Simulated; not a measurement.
**The nickel atom (triplet): from Hartree-Fock to the top rungs, def2-TZVP**

Aim: climb from Hartree-Fock through coupled cluster and multireference methods for the nickel atom (triplet) at one geometry and basis, and see what each rung misses.

Computed with an electronic-structure code, Gaussian basis. Level: def2-TZVP, core rule «outside noble gas», up to 9 orbitals frozen.

To be run: UHF; CCSD(T) on ROHF; CCSD(T) on UHF; CISD; CCSDT(Q) on ROHF; CCSDT(Q) on UHF; CASSCF and MRCISD+Q, 10 electrons in 6 orbitals; CASSCF and MRCISD+Q(relaxed), 10 electrons in 6 orbitals; CASSCF and NEVPT4(SD), 10 electrons in 6 orbitals; CASSCF and NEVPT2, 10 electrons in 6 orbitals.

### 1 The atom

A free atom, in its lowest state of this spin that the program finds.

1 atom, charge 0, spin multiplicity 3.

In the tables R marks a restricted open-shell determinant and U an unrestricted one; 'valence' is the active space of 10 electrons in 6 orbitals; energies count from the table's Hartree-Fock row.

### 2 UHF

in.yaml reads:

```yaml
crystal:
  periodic: [false, false, false]
  atoms:
    - {symbol: Ni, position_ang: [0.000000, 0.000000, 0.000000]}
basis:
  gaussian: {orbitals: def2-TZVP}
magnetization: {spin_polarized: true, initial_magnetization: 2}
hamiltonian: {xc: hf}
output: {orbitals: {seedname: orbitals}}
```

Launch:

```console
$ dft run in.yaml --threads 1 --pin off --events-out ev --progress --plain --max-ram 2393MiB
```

Log:

```text
Functional definition: HF
  name "HF"
  cite "Fock, Z. Phys. 61, 126 (1930) doi:10.1007/BF01340294"
  parent pbe
  exchange = exact_x
  correlation = 0
302 factors; integrals over basis functions are off by at most 8.5e-5 eV
mean field evaluation 1: about -40999.0875 eV, gradient 4.1e1 eV
mean field evaluation 2: about -40999.0945 eV, gradient 4.1e1 eV
mean field evaluation 4: about -41001.9431 eV, gradient 1.8e0 eV
mean field evaluation 8: about -41002.0015 eV, gradient 2.3e-1 eV
mean field evaluation 16: about -41002.0000 eV, gradient 1.2e0 eV
mean field evaluation 32: about -41002.0024 eV, gradient 1.0e-2 eV
mean field evaluation 64: about -41003.2983 eV, gradient 4.1e0 eV
mean field evaluation 96: about -41001.9636 eV, gradient 1.6e0 eV
mean field evaluation 128: about -41003.3466 eV, gradient 5.7e-1 eV
mean field evaluation 160: about -41002.8415 eV, gradient 6.8e0 eV
mean field evaluation 192: about -41003.1946 eV, gradient 3.1e0 eV
mean field evaluation 224: about -41001.9791 eV, gradient 8.4e-1 eV
mean field evaluation 256: about -41002.0019 eV, gradient 2.3e-1 eV
mean field -41003.37379581 eV, -1506.8461939110 hartree, gradient 2.6e-6 eV, S^2 2.004940; 6 other end points of the search recorded, 0 dependent functions left out
reference -41003.37379581 eV, -1506.8461939110 hartree; 15, 13 occupied and 30, 32 virtual orbitals, 302 factors
Total energy: -41003.37379581 eV, -1506.8461939110 hartree
```

Run time: 1.4 s. Hardware: 1 thread of Intel Xeon 6975P-C, shared host.

From the report: ⟨S²⟩ of the determinant 2.005 (pure triplet: 2.00).

### 3 CCSD(T) on ROHF

in.yaml reads:

```yaml
crystal:
  periodic: [false, false, false]
  atoms:
    - {symbol: Ni, position_ang: [0.000000, 0.000000, 0.000000]}
basis:
  gaussian: {orbitals: def2-TZVP}
magnetization: {spin_polarized: false, initial_magnetization: 2}
correlation: {method: ccsd_t, electrons: outside_noble_gas}
```

Same command.

Log, shortened:

```text
Functional definition: HF
  name "HF"
  cite "Fock, Z. Phys. 61, 126 (1930) doi:10.1007/BF01340294"
  parent pbe
[...]
302 factors; integrals over basis functions are off by at most 8.5e-5 eV
[...]
mean field -41003.22450679 eV, -1506.8407076409 hartree, gradient 1.8e-6 eV, S^2 2.000000; 16 other end points of the search recorded, 0 dependent functions left out
[...]
determinant -41003.22450679 eV, -1506.8407076409 hartree, with singles and doubles -41010.26789313 eV, -1507.0995473146 hartree
determinant -41002.77261073 eV, -1506.8241007669 hartree, with singles and doubles -41009.96490691 eV, -1507.0884127764 hartree
determinant -41001.94690016 eV, -1506.7937564632 hartree, with singles and doubles -41010.03276832 eV, -1507.0909066371 hartree
determinant -41001.94686095 eV, -1506.7937550222 hartree, with singles and doubles -41010.03271266 eV, -1507.0909045917 hartree
[...]
determinant -41001.94690016 eV, -1506.7937564632 hartree, with singles and doubles -41010.03551877 eV, -1507.0910077144 hartree
determinant -41001.94686095 eV, -1506.7937550222 hartree, with singles and doubles -41010.03732500 eV, -1507.0910740919 hartree
determinant -41001.94660340 eV, -1506.7937455574 hartree, with singles and doubles -41010.04141789 eV, -1507.0912245031 hartree
determinant -41001.94656398 eV, -1506.7937441086 hartree, with singles and doubles -41010.04185573 eV, -1507.0912405933 hartree
9 core orbitals not correlated: weight in the atoms' cores, before any rotation towards them, 1.000 or more for the frozen orbitals, at most 0.000 for the correlated occupied ones
reference -41003.22450679 eV, -1506.8407076409 hartree; 6, 4 occupied and 30, 32 virtual orbitals, 302 factors
second order -7.01313456 eV of doubles, -0.01670104 eV of singles
cycle   1  -7.04425040 eV  change    2.7e-6 eV  update   8.6e-7
perturbative correction -0.17365197 eV, -0.0063815923 hartree
Total energy: -41010.44240917 eV, -1507.1059606607 hartree
```

Wall time 9 s (1 thread of Intel Xeon 6975P-C, shared host).

From the report: correlation -7.2179 eV; T1 0.021; largest double amplitude 0.12.

### 4 CCSD(T) on UHF

in.yaml reads:

```yaml
crystal:
  periodic: [false, false, false]
  atoms:
    - {symbol: Ni, position_ang: [0.000000, 0.000000, 0.000000]}
basis:
  gaussian: {orbitals: def2-TZVP}
magnetization: {spin_polarized: true, initial_magnetization: 2}
correlation: {method: ccsd_t, electrons: outside_noble_gas}
```

Same command.

Log, shortened:

```text
Functional definition: HF
  name "HF"
  cite "Fock, Z. Phys. 61, 126 (1930) doi:10.1007/BF01340294"
  parent pbe
[...]
302 factors; integrals over basis functions are off by at most 8.5e-5 eV
[...]
mean field -41003.37379581 eV, -1506.8461939110 hartree, gradient 2.6e-6 eV, S^2 2.004940; 22 other end points of the search recorded, 0 dependent functions left out
determinant -41003.37379581 eV, -1506.8461939110 hartree, with singles and doubles -41010.37394470 eV, -1507.1034446379 hartree
determinant -41002.91024985 eV, -1506.8291589114 hartree, with singles and doubles -41010.05453220 eV, -1507.0917064448 hartree
determinant -41002.00238360 eV, -1506.7957954418 hartree, with singles and doubles -41010.08125235 eV, -1507.0926883925 hartree
determinant -41002.00235799 eV, -1506.7957945009 hartree, with singles and doubles -41010.08117977 eV, -1507.0926857253 hartree
[...]
determinant -41002.00238360 eV, -1506.7957954418 hartree, with singles and doubles -41010.08395328 eV, -1507.0927876496 hartree
determinant -41002.00235799 eV, -1506.7957945009 hartree, with singles and doubles -41010.08389036 eV, -1507.0927853376 hartree
determinant -41002.00226196 eV, -1506.7957909717 hartree, with singles and doubles -41010.08357515 eV, -1507.0927737537 hartree
determinant -41002.00223639 eV, -1506.7957900319 hartree, with singles and doubles -41010.08347080 eV, -1507.0927699191 hartree
9 core orbitals not correlated: weight in the atoms' cores, before any rotation towards them, 1.000 or more for the frozen orbitals, at most 0.000 for the correlated occupied ones
reference -41003.37379581 eV, -1506.8461939110 hartree; 6, 4 occupied and 30, 32 virtual orbitals, 302 factors
second order -6.99883507 eV of doubles, -0.00000000 eV of singles
cycle   1  -7.00102828 eV  change    2.4e-6 eV  update   7.1e-7
perturbative correction -0.17301203 eV, -0.0063580749 hartree
Total energy: -41010.54783612 eV, -1507.1098350296 hartree
```

Wall time 12 s (1 thread of Intel Xeon 6975P-C, shared host).

From the report: ⟨S²⟩ of the determinant 2.005 (pure triplet: 2.00); correlation -7.1740 eV; T1 0.019; largest double amplitude 0.12.

### 5 CISD

in.yaml reads:

```yaml
crystal:
  periodic: [false, false, false]
  atoms:
    - {symbol: Ni, position_ang: [0.000000, 0.000000, 0.000000]}
basis:
  gaussian: {orbitals: def2-TZVP}
magnetization: {spin_polarized: false, initial_magnetization: 2}
correlation: {active_space: {ras: {orbitals: [4, 2, 30], electrons: 10, max_holes: 2, max_particles: 2}, fixed_orbitals: true}}
```

Same command.

Log, shortened:

```text
Functional definition: HF
  name "HF"
  cite "Fock, Z. Phys. 61, 126 (1930) doi:10.1007/BF01340294"
  parent pbe
[...]
302 factors; integrals over basis functions are off by at most 8.5e-5 eV
[...]
mean field -41003.22450679 eV, -1506.8407076409 hartree, gradient 7.5e-7 eV, S^2 2.000000; 16 other end points of the search recorded, 0 dependent functions left out
reference -41003.22450679 eV, -1506.8407076409 hartree; 15, 13 occupied and 30, 32 virtual orbitals, 302 factors
state -41009.85761127 eV, -1507.0844697341 hartree
Total energy: -41009.85761127 eV, -1507.0844697341 hartree
```

Run time: 3.8 s. Hardware: 1 thread of Intel Xeon 6975P-C, shared host.

From the report: 16,316 determinants.

### 6 CCSDT(Q) on ROHF

in.yaml reads:

```yaml
crystal:
  periodic: [false, false, false]
  atoms:
    - {symbol: Ni, position_ang: [0.000000, 0.000000, 0.000000]}
basis:
  gaussian: {orbitals: def2-TZVP}
magnetization: {spin_polarized: false, initial_magnetization: 2}
correlation: {method: ccsdt_q, electrons: outside_noble_gas}
```

Same command.

Log, shortened:

```text
Functional definition: HF
  name "HF"
  cite "Fock, Z. Phys. 61, 126 (1930) doi:10.1007/BF01340294"
  parent pbe
[...]
453 factors; integrals over basis functions are off by at most 3.8e-8 eV
[...]
mean field -41003.22450691 eV, -1506.8407076451 hartree, gradient 2.2e-6 eV, S^2 2.000000; 18 other end points of the search recorded, 0 dependent functions left out
[...]
determinant -41003.22450691 eV, -1506.8407076451 hartree, with singles and doubles -41010.26787899 eV, -1507.0995467950 hartree
determinant -41002.77261077 eV, -1506.8241007684 hartree, with singles and doubles -41009.96489162 eV, -1507.0884122143 hartree
determinant -41001.94690017 eV, -1506.7937564634 hartree, with singles and doubles -41010.03277419 eV, -1507.0909068531 hartree
determinant -41001.94686103 eV, -1506.7937550249 hartree, with singles and doubles -41010.03271630 eV, -1507.0909047255 hartree
[...]
determinant -41001.94686103 eV, -1506.7937550249 hartree, with singles and doubles -41010.03730426 eV, -1507.0910733297 hartree
determinant -41001.94660345 eV, -1506.7937455593 hartree, with singles and doubles -41010.04144000 eV, -1507.0912253156 hartree
determinant -41001.94656398 eV, -1506.7937441087 hartree, with singles and doubles -41010.04185491 eV, -1507.0912405632 hartree
9 core orbitals not correlated: weight in the atoms' cores, before any rotation towards them, 1.000 or more for the frozen orbitals, at most 0.000 for the correlated occupied ones
reference -41003.22450691 eV, -1506.8407076451 hartree; 6, 4 occupied and 30, 32 virtual orbitals, 453 factors
second order -7.01315179 eV of doubles, -0.01670105 eV of singles
cycle   1  -6.76470360 eV  change    2.7e-1 eV  update   8.6e-2
[...]
cycle  19  -7.22384461 eV  change   -5.8e-7 eV  update   4.0e-7
perturbative correction -0.00122629 eV, -0.0000450653 hartree
Total energy: -41010.44957781 eV, -1507.1062241033 hartree
```

Run time: 20 s. Hardware: 1 thread of Intel Xeon 6975P-C, shared host; peak memory 0.27 GiB.

From the report: correlation -7.2251 eV; T1 0.021; largest double amplitude 0.13.

### 7 CCSDT(Q) on UHF

in.yaml reads:

```yaml
crystal:
  periodic: [false, false, false]
  atoms:
    - {symbol: Ni, position_ang: [0.000000, 0.000000, 0.000000]}
basis:
  gaussian: {orbitals: def2-TZVP}
magnetization: {spin_polarized: true, initial_magnetization: 2}
correlation: {method: ccsdt_q, electrons: outside_noble_gas}
```

Same command.

Log, shortened:

```text
Functional definition: HF
  name "HF"
  cite "Fock, Z. Phys. 61, 126 (1930) doi:10.1007/BF01340294"
  parent pbe
[...]
453 factors; integrals over basis functions are off by at most 3.8e-8 eV
[...]
mean field -41003.37379613 eV, -1506.8461939226 hartree, gradient 4.1e-6 eV, S^2 2.004940; 19 other end points of the search recorded, 0 dependent functions left out
determinant -41003.37379613 eV, -1506.8461939226 hartree, with singles and doubles -41010.37393020 eV, -1507.1034441051 hartree
determinant -41002.91025015 eV, -1506.8291589221 hartree, with singles and doubles -41010.05451625 eV, -1507.0917058588 hartree
determinant -41002.00238367 eV, -1506.7957954443 hartree, with singles and doubles -41010.08125828 eV, -1507.0926886103 hartree
determinant -41002.00235808 eV, -1506.7957945039 hartree, with singles and doubles -41010.08118607 eV, -1507.0926859566 hartree
[...]
determinant -41002.00235808 eV, -1506.7957945039 hartree, with singles and doubles -41010.08389729 eV, -1507.0927855923 hartree
determinant -41002.00226203 eV, -1506.7957909743 hartree, with singles and doubles -41010.08358636 eV, -1507.0927741659 hartree
determinant -41002.00223645 eV, -1506.7957900343 hartree, with singles and doubles -41010.08347811 eV, -1507.0927701877 hartree
9 core orbitals not correlated: weight in the atoms' cores, before any rotation towards them, 1.000 or more for the frozen orbitals, at most 0.000 for the correlated occupied ones
reference -41003.37379613 eV, -1506.8461939226 hartree; 6, 4 occupied and 30, 32 virtual orbitals, 453 factors
second order -6.99885177 eV of doubles, -0.00000000 eV of singles
cycle   1  -6.72657316 eV  change    2.7e-1 eV  update   8.6e-2
[...]
cycle  19  -7.17986477 eV  change   -5.8e-7 eV  update   3.5e-7
perturbative correction -0.00284350 eV, -0.0001044969 hartree
Total energy: -41010.55650440 eV, -1507.1101535832 hartree
```

It took 20 s on 1 thread of Intel Xeon 6975P-C, shared host.

From the report: ⟨S²⟩ of the determinant 2.005 (pure triplet: 2.00); correlation -7.1827 eV; T1 0.019; largest double amplitude 0.13.

(Part 1 of 2 ends here.)
